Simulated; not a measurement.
# C₂H₆FGeN: single points with varied inputs

Aim: run C₂H₆FGeN under a spread of inputs, and see what each costs and gives.

Program: an electronic-structure code, Gaussian basis. Level of theory: the settings change from run to run. These are calculated values, not measurements.

## (1) The molecule

The structure was relaxed beforehand with PBE0-D4 in a triple-zeta def2 set.

SMILES `C[N](C)[Ge][F]`, 11 atoms, charge 0, spin multiplicity 1.

Atoms are counted from 1 here; the program's logs count them from 0.

Bond lengths: C1–N2 1.442 Å, C1–H6 1.098 Å, C1–H7 1.089 Å, C1–H8 1.098 Å, N2–C3 1.442 Å, N2–Ge4 1.821 Å, C3–H9 1.098 Å, C3–H10 1.094 Å, C3–H11 1.098 Å, Ge4–F5 1.773 Å. Angles: N2–C1–H6 110.9°, N2–C1–H7 110.1°, N2–C1–H8 110.9°, H6–C1–H7 108.7°, H6–C1–H8 107.5°, H7–C1–H8 108.7°, C1–N2–C3 114.1°, C1–N2–Ge4 126.7°, C3–N2–Ge4 119.2°, N2–C3–H9 111.4°, N2–C3–H10 110.5°, N2–C3–H11 111.4°, H9–C3–H10 107.9°, H9–C3–H11 107.6°, H10–C3–H11 107.9°, N2–Ge4–F5 96.6°.

Geometry (Å):

```xyz
11

C    -0.93064    0.65787   -0.22434
N     0.33807    0.05668    0.10378
C     0.35235   -1.38155    0.00456
Ge    1.85636    0.92619    0.60971
F     1.18908    2.56690    0.53146
H    -1.22430    0.41490   -1.25376
H    -0.86798    1.74056   -0.12495
H    -1.72209    0.28797    0.44026
H     0.11539   -1.71533   -1.01378
H     1.34015   -1.77403    0.26540
H    -0.38089   -1.83707    0.68235
```

## (2) PBE0-DH/def2-SVP

File in.yaml:

```yaml
crystal:
  periodic: [false, false, false]
  atoms:
    - {symbol: C, position_ang: [-0.930645, 0.657870, -0.224342]}
    - {symbol: N, position_ang: [0.338068, 0.056680, 0.103781]}
    - {symbol: C, position_ang: [0.352355, -1.381550, 0.004556]}
    - {symbol: Ge, position_ang: [1.856363, 0.926195, 0.609712]}
    - {symbol: F, position_ang: [1.189081, 2.566902, 0.531464]}
    - {symbol: H, position_ang: [-1.224300, 0.414897, -1.253759]}
    - {symbol: H, position_ang: [-0.867980, 1.740558, -0.124945]}
    - {symbol: H, position_ang: [-1.722093, 0.287975, 0.440263]}
    - {symbol: H, position_ang: [0.115389, -1.715329, -1.013778]}
    - {symbol: H, position_ang: [1.340150, -1.774033, 0.265400]}
    - {symbol: H, position_ang: [-0.380890, -1.837066, 0.682349]}
basis:
  gaussian: {orbitals: def2-SVP}
hamiltonian: {xc: {name: PBE0-DH}}
```

Started as:

```sh
$ dft run in.yaml --threads 4 --pin off --events-out ev --progress --plain --max-ram 10444MiB
```

Log:

```text
Functional definition: PBE0-DH
  name "PBE0-DH"
  cite "Brémond & Adamo, J. Chem. Phys. 135, 024106 (2011) doi:10.1063/1.3604569"
  cite "Perdew, Burke & Ernzerhof, Phys. Rev. Lett. 77, 3865 (1996) doi:10.1103/PhysRevLett.77.3865"
  parameter a = 1/2
  parameter c = 1/8
  exchange = (1 - a)*pbe_x + a*exact_x
  correlation = (1 - c)*pbe_c + c*(mp2_os + mp2_ss)
1189 factors; integrals over basis functions are off by at most 1.5e-3 eV
mean field evaluation 1: about -62859.4393 eV, gradient 4.9e1 eV
mean field evaluation 2: about -62859.7617 eV, gradient 4.9e1 eV
mean field evaluation 4: about -62864.9615 eV, gradient 8.7e0 eV
mean field evaluation 8: about -62865.1200 eV, gradient 9.1e-1 eV
mean field evaluation 16: about -62865.1218 eV, gradient 2.3e-4 eV
mean field -62865.12178300 eV, -2310.2506140154 hartree, gradient 5.1e-6 eV, S^2 0.000000; 0 other end points of the search recorded, 0 dependent functions left out
13 core orbitals not correlated: weight in the atoms' cores, before any rotation towards them, 1.000 or more for the frozen orbitals, at most 0.000 for the correlated occupied ones
reference -62865.12180062 eV, -2310.2506146628 hartree; 20, 20 occupied and 85, 85 virtual orbitals, 1189 factors
second order -28.79539397 eV of doubles, -0.00000000 eV of singles
Total energy: -62868.72122487 eV, -2310.3828910641 hartree
```

Run time: 1.5 s. Hardware: 4 threads of Intel Xeon 6975P-C, shared host; peak memory 0.49 GiB.

## (3) PBEsol/def2-TZVPD

Set apart from the defaults: D3(BJ) dispersion, high accuracy.

in.yaml: that of step 2 with these lines changed.

```diff
@@ -15,3 +15,5 @@
 basis:
-  gaussian: {orbitals: def2-SVP}
-hamiltonian: {xc: {name: PBE0-DH}}
+  gaussian: {orbitals: def2-TZVPD}
+hamiltonian: {xc: {name: PBEsol}, dispersion: d3bj}
+accuracy: high
+output: {forces: true}
```

Launched as before.

Log:

```text
Functional definition: PBEsol
  name "PBEsol"
  cite "Perdew et al., Phys. Rev. Lett. 100, 136406 (2008) doi:10.1103/PhysRevLett.100.136406"
  cite "Perdew, Burke & Ernzerhof, Phys. Rev. Lett. 77, 3865 (1996) doi:10.1103/PhysRevLett.77.3865"
  parent pbesol
  exchange = pbesol_x
  correlation = pbesol_c
4246 factors; integrals over basis functions are off by at most 5.0e-9 eV
mean field evaluation 1: about -62804.3624 eV, gradient 9.0e1 eV
mean field evaluation 2: about -62708.0613 eV, gradient 2.1e2 eV
mean field evaluation 4: about -62819.2389 eV, gradient 3.3e1 eV
mean field evaluation 8: about -62821.2987 eV, gradient 6.3e-1 eV
mean field evaluation 16: about -62821.2953 eV, gradient 4.1e-4 eV
mean field -62821.29533845 eV, -2308.6400218847 hartree, gradient 6.5e-8 eV, S^2 0.000000; 0 other end points of the search recorded, 0 dependent functions left out
the calculation of the forces begins
reference -62821.29534316 eV, -2308.6400220578 hartree; 33, 33 occupied and 226, 226 virtual orbitals, 4246 factors
Total energy: -62821.38893453 eV, -2308.6434614773 hartree
Atom 0 at    -0.930645     0.657870    -0.224342 Å, force     0.239463    -0.126411     0.060967 eV/Å
Atom 1 at     0.338068     0.056680     0.103781 Å, force    -0.185381    -0.076421    -0.060562 eV/Å
Atom 2 at     0.352355    -1.381550     0.004556 Å, force     0.009338     0.242793     0.020263 eV/Å
Atom 3 at     1.856363     0.926195     0.609712 Å, force     0.353686    -0.167283     0.091699 eV/Å
Atom 4 at     1.189081     2.566902     0.531464 Å, force    -0.134369     0.289944    -0.018232 eV/Å
Atom 5 at    -1.224300     0.414897    -1.253759 Å, force    -0.089800    -0.083106    -0.316936 eV/Å
Atom 6 at    -0.867980     1.740558    -0.124945 Å, force     0.042007     0.386257     0.040661 eV/Å
Atom 7 at    -1.722093     0.287975     0.440263 Å, force    -0.243353    -0.121037     0.204520 eV/Å
Atom 8 at     0.115389    -1.715329    -1.013778 Å, force    -0.080097    -0.097437    -0.318676 eV/Å
Atom 9 at     1.340150    -1.774033     0.265400 Å, force     0.323380    -0.111382     0.086517 eV/Å
Atom 10 at    -0.380890    -1.837066     0.682349 Å, force    -0.234874    -0.135917     0.209779 eV/Å
Dipole moment:    -0.190641    -0.529420    -0.093640 e Å
```

It took 11 s on 4 threads of Intel Xeon 6975P-C, shared host; peak memory 1.8 GiB.

Largest force 0.402 eV/Å, dipole 2.74 D.

## (4) RPBE/6-31G

Options: charge -1, multiplicity 2, atoms shaken by 0.08 Å.

File in.yaml:

```yaml
crystal:
  periodic: [false, false, false]
  atoms:
    - {symbol: C, position_ang: [-1.114904, 0.620448, -0.218360]}
    - {symbol: N, position_ang: [0.456993, 0.067302, 0.017550]}
    - {symbol: C, position_ang: [0.363470, -1.274946, -0.013960]}
    - {symbol: Ge, position_ang: [1.897843, 0.977681, 0.664276]}
    - {symbol: F, position_ang: [0.980162, 2.429468, 0.653807]}
    - {symbol: H, position_ang: [-1.268303, 0.416785, -1.151324]}
    - {symbol: H, position_ang: [-0.746354, 1.670613, -0.157412]}
    - {symbol: H, position_ang: [-1.703970, 0.270979, 0.527411]}
    - {symbol: H, position_ang: [0.041826, -1.766091, -0.976499]}
    - {symbol: H, position_ang: [1.196195, -1.806569, 0.182122]}
    - {symbol: H, position_ang: [-0.293092, -1.753134, 0.660343]}
basis:
  gaussian: {orbitals: 6-31G}
total_charge: -1
magnetization: {spin_polarized: true, initial_magnetization: 1}
hamiltonian: {xc: {name: RPBE}}
output: {forces: true}
```

The command is unchanged.

Log:

```text
Functional definition: RPBE
  name "RPBE"
  cite "Hammer, Hansen & Nørskov, Phys. Rev. B 59, 7413 (1999) doi:10.1103/PhysRevB.59.7413"
  cite "Perdew, Burke & Ernzerhof, Phys. Rev. Lett. 77, 3865 (1996) doi:10.1103/PhysRevLett.77.3865"
  parameter kappa = 0.804
  parameter beta = 0.06672455060314922
  exchange = rpbe_x(kappa = kappa, mu = beta*pi^2/3)
  correlation = pbe_c(beta = beta)
909 factors; integrals over basis functions are off by at most 4.2e-4 eV
mean field evaluation 1: about -62878.0947 eV, gradient 2.7e1 eV
mean field evaluation 2: about -62869.8666 eV, gradient 4.8e1 eV
mean field evaluation 4: about -62881.5393 eV, gradient 2.8e0 eV
mean field evaluation 8: about -62881.5653 eV, gradient 5.5e-2 eV
mean field evaluation 16: about -62881.5653 eV, gradient 5.4e-5 eV
mean field -62881.56529620 eV, -2310.8549019794 hartree, gradient 5.4e-5 eV, S^2 0.751154; 1 other end points of the search recorded, 0 dependent functions left out
the calculation of the forces begins
reference -62881.56533241 eV, -2310.8549033104 hartree; 34, 33 occupied and 43, 44 virtual orbitals, 909 factors
Total energy: -62881.56533241 eV, -2310.8549033104 hartree
Atom 0 at    -1.114904     0.620448    -0.218360 Å, force     7.816134     3.618285     3.422169 eV/Å
Atom 1 at     0.456993     0.067302     0.017550 Å, force    -4.490526     1.703839    -1.102900 eV/Å
Atom 2 at     0.363470    -1.274946    -0.013960 Å, force    -1.932925    -2.519232    -2.257597 eV/Å
Atom 3 at     1.897843     0.977681     0.664276 Å, force     3.794742    -2.059787     0.853526 eV/Å
Atom 4 at     0.980162     2.429468     0.653807 Å, force    -1.951928     4.120548     0.114270 eV/Å
Atom 5 at    -1.268303     0.416785    -1.151324 Å, force    -1.757258    -1.826921    -6.035930 eV/Å
Atom 6 at    -0.746354     1.670613    -0.157412 Å, force    -1.305811     0.090649     0.381584 eV/Å
Atom 7 at    -1.703970     0.270979     0.527411 Å, force    -2.297317    -1.175558     2.488856 eV/Å
Atom 8 at     0.041826    -1.766091    -0.976499 Å, force    -0.173226     0.302736    -0.595305 eV/Å
Atom 9 at     1.196195    -1.806569     0.182122 Å, force     4.301186    -1.607662     0.830452 eV/Å
Atom 10 at    -0.293092    -1.753134     0.660343 Å, force    -2.003071    -0.646896     1.900876 eV/Å
Dipole moment:    -0.549477    -0.350095    -0.165200 e Å
```

It took 1.2 s on 4 threads of Intel Xeon 6975P-C, shared host; peak memory 0.49 GiB.

Largest force 9.268 eV/Å, ⟨S²⟩ 0.751.

## (5) BLYP/def2-TZVP

This run has atoms shaken by 0.08 Å, a point charge of -1.00 e beside it, the search for lower states set to light.

File in.yaml:

```yaml
crystal:
  periodic: [false, false, false]
  atoms:
    - {symbol: C, position_ang: [-0.915098, 0.553727, -0.267587]}
    - {symbol: N, position_ang: [0.285122, 0.036908, 0.260827]}
    - {symbol: C, position_ang: [0.409976, -1.351491, 0.052811]}
    - {symbol: Ge, position_ang: [1.884819, 0.937479, 0.678774]}
    - {symbol: F, position_ang: [1.307206, 2.649236, 0.641929]}
    - {symbol: H, position_ang: [-1.223547, 0.513253, -1.301287]}
    - {symbol: H, position_ang: [-0.843185, 1.615472, -0.173633]}
    - {symbol: H, position_ang: [-1.593408, 0.262426, 0.425416]}
    - {symbol: H, position_ang: [0.267498, -1.770900, -0.901568]}
    - {symbol: H, position_ang: [1.310303, -1.974129, 0.367004]}
    - {symbol: H, position_ang: [-0.424238, -1.914763, 0.754369]}
basis:
  gaussian: {orbitals: def2-TZVP, point_charges: [{charge: -1.00, position_ang: [4.663, 0.138, 0.139]}]}
hamiltonian: {xc: {name: BLYP}}
scf: {lower_state_search: light}
output: {forces: true}
```

The command is unchanged.

Log:

```text
Functional definition: BLYP
  name "BLYP"
  cite "Becke, Phys. Rev. A 38, 3098 (1988) doi:10.1103/PhysRevA.38.3098"
  cite "Lee, Yang & Parr, Phys. Rev. B 37, 785 (1988) doi:10.1103/PhysRevB.37.785"
  parameter beta = 0.0042
  parameter a = 0.04918
  parameter b = 0.132
  parameter c = 0.2533
  parameter d = 0.349
  exchange = b88_x(beta = beta)
  correlation = lyp_c(a = a, b = b, c = c, d = d)
1293 factors; their error is unknown
mean field evaluation 1: about -62878.1994 eV, gradient 1.0e2 eV
mean field evaluation 2: about -62746.8255 eV, gradient 2.4e2 eV
mean field evaluation 4: about -62896.2723 eV, gradient 4.5e1 eV
mean field evaluation 8: about -62900.2442 eV, gradient 2.9e-1 eV
mean field evaluation 16: about -62900.2050 eV, gradient 6.4e-3 eV
mean field -62900.20498252 eV, -2311.5398978175 hartree, gradient 1.7e-5 eV, S^2 0.000000; 0 other end points of the search recorded, 0 dependent functions left out
the calculation of the forces begins
reference -62900.20534253 eV, -2311.5399110473 hartree; 33, 33 occupied and 175, 175 virtual orbitals, 1293 factors
Total energy: -62900.20534253 eV, -2311.5399110473 hartree
Atom 0 at    -0.915098     0.553727    -0.267587 Å, force     1.064042     2.354078    -0.515775 eV/Å
Atom 1 at     0.285122     0.036908     0.260827 Å, force     2.067209    -0.368639    -1.425954 eV/Å
Atom 2 at     0.409976    -1.351491     0.052811 Å, force    -0.995038    -3.692041     3.513423 eV/Å
Atom 3 at     1.884819     0.937479     0.678774 Å, force     2.205358    -0.613353     0.688819 eV/Å
Atom 4 at     1.307206     2.649236     0.641929 Å, force    -0.656645     0.724830    -0.238512 eV/Å
Atom 5 at    -1.223547     0.513253    -1.301287 Å, force     0.065012    -1.273503    -0.892303 eV/Å
Atom 6 at    -0.843185     1.615472    -0.173633 Å, force    -0.003118     1.341999     0.421953 eV/Å
Atom 7 at    -1.593408     0.262426     0.425416 Å, force    -3.437042    -1.079668     1.586288 eV/Å
Atom 8 at     0.267498    -1.770900    -0.901568 Å, force    -0.670955     0.018054    -1.988244 eV/Å
Atom 9 at     1.310303    -1.974129     0.367004 Å, force    -0.118421     1.667747     0.194977 eV/Å
Atom 10 at    -0.424238    -1.914763     0.754369 Å, force     1.124019     0.786774    -1.355696 eV/Å
Dipole moment:     0.599222    -0.476944    -0.181839 e Å
```

Run time: 1.4 s. Hardware: 4 threads of Intel Xeon 6975P-C, shared host; peak memory 0.49 GiB.

Largest force 5.193 eV/Å, dipole 3.78 D.

## (6) B3LYP/pcseg-2

Options: a point charge of 2.00 e beside it.

File in.yaml:

```yaml
crystal:
  periodic: [false, false, false]
  atoms:
    - {symbol: C, position_ang: [-0.930645, 0.657870, -0.224342]}
    - {symbol: N, position_ang: [0.338068, 0.056680, 0.103781]}
    - {symbol: C, position_ang: [0.352355, -1.381550, 0.004556]}
    - {symbol: Ge, position_ang: [1.856363, 0.926195, 0.609712]}
    - {symbol: F, position_ang: [1.189081, 2.566902, 0.531464]}
    - {symbol: H, position_ang: [-1.224300, 0.414897, -1.253759]}
    - {symbol: H, position_ang: [-0.867980, 1.740558, -0.124945]}
    - {symbol: H, position_ang: [-1.722093, 0.287975, 0.440263]}
    - {symbol: H, position_ang: [0.115389, -1.715329, -1.013778]}
    - {symbol: H, position_ang: [1.340150, -1.774033, 0.265400]}
    - {symbol: H, position_ang: [-0.380890, -1.837066, 0.682349]}
basis:
  gaussian: {orbitals: pcseg-2, point_charges: [{charge: 2.00, position_ang: [6.663, 0.722, 0.531]}]}
hamiltonian: {xc: {name: B3LYP}}
```

Same command.

Log:

```text
Functional definition: B3LYP
  name "B3LYP"
  cite "Stephens, Devlin, Chabalowski & Frisch, J. Phys. Chem. 98, 11623 (1994) doi:10.1021/j100096a001"
  cite "Becke, Phys. Rev. A 38, 3098 (1988) doi:10.1103/PhysRevA.38.3098"
  cite "Lee, Yang & Parr, Phys. Rev. B 37, 785 (1988) doi:10.1103/PhysRevB.37.785"
  cite "Vosko, Wilk & Nusair, Can. J. Phys. 58, 1200 (1980) doi:10.1139/p80-159"
  parameter a0 = 0.2
  parameter ax = 0.72
  parameter ac = 0.81
  exchange = (1 - a0 - ax)*slater_x + ax*b88_x + a0*exact_x
  correlation = (1 - ac)*vwn_rpa_c + ac*lyp_c
1319 factors; their error is unknown
mean field evaluation 1: about -62890.2097 eV, gradient 8.1e1 eV
mean field evaluation 2: about -62828.2387 eV, gradient 1.7e2 eV
mean field evaluation 4: about -62903.4606 eV, gradient 1.8e1 eV
mean field evaluation 8: about -62904.0149 eV, gradient 1.4e-1 eV
mean field evaluation 16: about -62904.1675 eV, gradient 2.3e-4 eV
mean field -62904.16750930 eV, -2311.6855179907 hartree, gradient 6.2e-5 eV, S^2 0.000000; 0 other end points of the search recorded, 0 dependent functions left out
reference -62904.16779122 eV, -2311.6855283512 hartree; 33, 33 occupied and 214, 214 virtual orbitals, 1319 factors
Total energy: -62904.16779122 eV, -2311.6855283512 hartree
```

Wall time 2 s (4 threads of Intel Xeon 6975P-C, shared host); peak memory 0.52 GiB.

## (7) PBE0-DH/cc-pVTZ

Options: density fitting with def2-universal-jkfit.

in.yaml: that of step 6 with these lines changed.

```diff
@@ -15,3 +15,4 @@
 basis:
-  gaussian: {orbitals: pcseg-2, point_charges: [{charge: 2.00, position_ang: [6.663, 0.722, 0.531]}]}
-hamiltonian: {xc: {name: B3LYP}}
+  gaussian: {orbitals: cc-pVTZ, fitting: {mean_field: def2-universal-jkfit}}
+hamiltonian: {xc: {name: PBE0-DH}}
+output: {forces: true}
```

The command is unchanged.

Log:

```text
Functional definition: PBE0-DH
  name "PBE0-DH"
  cite "Brémond & Adamo, J. Chem. Phys. 135, 024106 (2011) doi:10.1063/1.3604569"
  cite "Perdew, Burke & Ernzerhof, Phys. Rev. Lett. 77, 3865 (1996) doi:10.1103/PhysRevLett.77.3865"
  parameter a = 1/2
  parameter c = 1/8
  exchange = (1 - a)*pbe_x + a*exact_x
  correlation = (1 - c)*pbe_c + c*(mp2_os + mp2_ss)
678 factors; integrals over basis functions are off by at most 9.4e-1 eV
mean field evaluation 1: about -62873.6011 eV, gradient 5.8e1 eV
mean field evaluation 2: about -62873.5982 eV, gradient 5.8e1 eV
mean field evaluation 4: about -62880.1893 eV, gradient 1.2e1 eV
mean field evaluation 8: about -62880.4623 eV, gradient 6.8e-2 eV
mean field evaluation 16: about -62880.4626 eV, gradient 3.7e-5 eV
mean field -62880.46255046 eV, -2310.8143768210 hartree, gradient 2.9e-6 eV, S^2 0.000000; 0 other end points of the search recorded, 0 dependent functions left out
13 core orbitals not correlated: weight in the atoms' cores, before any rotation towards them, 1.000 or more for the frozen orbitals, at most 0.000 for the correlated occupied ones
reference -62880.46257011 eV, -2310.8143775431 hartree; 20, 20 occupied and 214, 214 virtual orbitals, 678 factors
second order -33.11918059 eV of doubles, -0.00000000 eV of singles
the calculation of the forces begins
Total energy: -62884.60246768 eV, -2310.9665159728 hartree
Atom 0 at    -0.930645     0.657870    -0.224342 Å, force    -0.076447     0.021865    -0.020883 eV/Å
Atom 1 at     0.338068     0.056680     0.103781 Å, force     0.207958     0.106490     0.067469 eV/Å
Atom 2 at     0.352355    -1.381550     0.004556 Å, force    -0.017023    -0.069205    -0.009783 eV/Å
Atom 3 at     1.856363     0.926195     0.609712 Å, force    -0.425427     0.177150    -0.111621 eV/Å
Atom 4 at     1.189081     2.566902     0.531464 Å, force     0.125734    -0.353521     0.011995 eV/Å
Atom 5 at    -1.224300     0.414897    -1.253759 Å, force     0.051412     0.029428     0.146244 eV/Å
Atom 6 at    -0.867980     1.740558    -0.124945 Å, force     0.007225    -0.149810    -0.009568 eV/Å
Atom 7 at    -1.722093     0.287975     0.440263 Å, force     0.120319     0.048327    -0.089127 eV/Å
Atom 8 at     0.115389    -1.715329    -1.013778 Å, force     0.034261     0.057380     0.144546 eV/Å
Atom 9 at     1.340150    -1.774033     0.265400 Å, force    -0.132167     0.057946    -0.034602 eV/Å
Atom 10 at    -0.380890    -1.837066     0.682349 Å, force     0.104156     0.073949    -0.094671 eV/Å
Dipole moment:    -0.156691    -0.517846    -0.082844 e Å
```

Wall time 6 s (4 threads of Intel Xeon 6975P-C, shared host); peak memory 0.68 GiB.

Largest force 0.474 eV/Å, dipole 2.63 D.

## (8) r2SCAN0/def2-TZVPP

Set apart from the defaults: D3(BJ) dispersion.

in.yaml: that of step 7 with these lines changed.

```diff
@@ -15,4 +15,3 @@
 basis:
-  gaussian: {orbitals: cc-pVTZ, fitting: {mean_field: def2-universal-jkfit}}
-hamiltonian: {xc: {name: PBE0-DH}}
-output: {forces: true}
+  gaussian: {orbitals: def2-TZVPP}
+hamiltonian: {xc: {name: r2SCAN0}, dispersion: d3bj}
```

Same command.

Log:

```text
Warning: the engine holds no damping parameters fitted to this dispersion correction and functional, so the run takes those fitted to r2scan0 beside the three-body term, which d3bj leaves out (hamiltonian.dispersion, under Limitations)
Functional definition: r2SCAN0
  name "r2SCAN0"
  cite "Bursch, Neugebauer, Ehlert & Grimme, J. Chem. Phys. 156, 134105 (2022) doi:10.1063/5.0086040"
  cite "Furness, Kaplan, Ning, Perdew & Sun, J. Phys. Chem. Lett. 11, 8208 (2020) doi:10.1021/acs.jpclett.0c02405"
  cite "Furness, Kaplan, Ning, Perdew & Sun, J. Phys. Chem. Lett. 11, 9248 (2020) doi:10.1021/acs.jpclett.0c03077"
  parent r2scan
  parameter a = 0.25
  parameter k0 = 0.174
  parameter k1 = 0.065
  parameter a1 = 4.9479
  exchange = (1 - a)*r2scan_x(k0 = k0, k1 = k1, a1 = a1) + a*exact_x
  correlation = r2scan_c
1426 factors; their error is unknown
mean field evaluation 1: about -62885.6638 eV, gradient 6.9e1 eV
mean field evaluation 2: about -62857.0694 eV, gradient 1.3e2 eV
mean field evaluation 4: about -62895.6234 eV, gradient 8.6e0 eV
mean field evaluation 8: about -62895.7408 eV, gradient 2.0e-1 eV
mean field evaluation 16: about -62896.0158 eV, gradient 1.3e-4 eV
mean field -62896.01579860 eV, -2311.3859481480 hartree, gradient 5.3e-5 eV, S^2 0.000000; 0 other end points of the search recorded, 0 dependent functions left out
reference -62896.01580760 eV, -2311.3859484785 hartree; 33, 33 occupied and 223, 223 virtual orbitals, 1426 factors
Total energy: -62896.09221364 eV, -2311.3887563487 hartree
```

Wall time 2.9 s (4 threads of Intel Xeon 6975P-C, shared host); peak memory 0.58 GiB.

(Continued in part 2 of 2.)
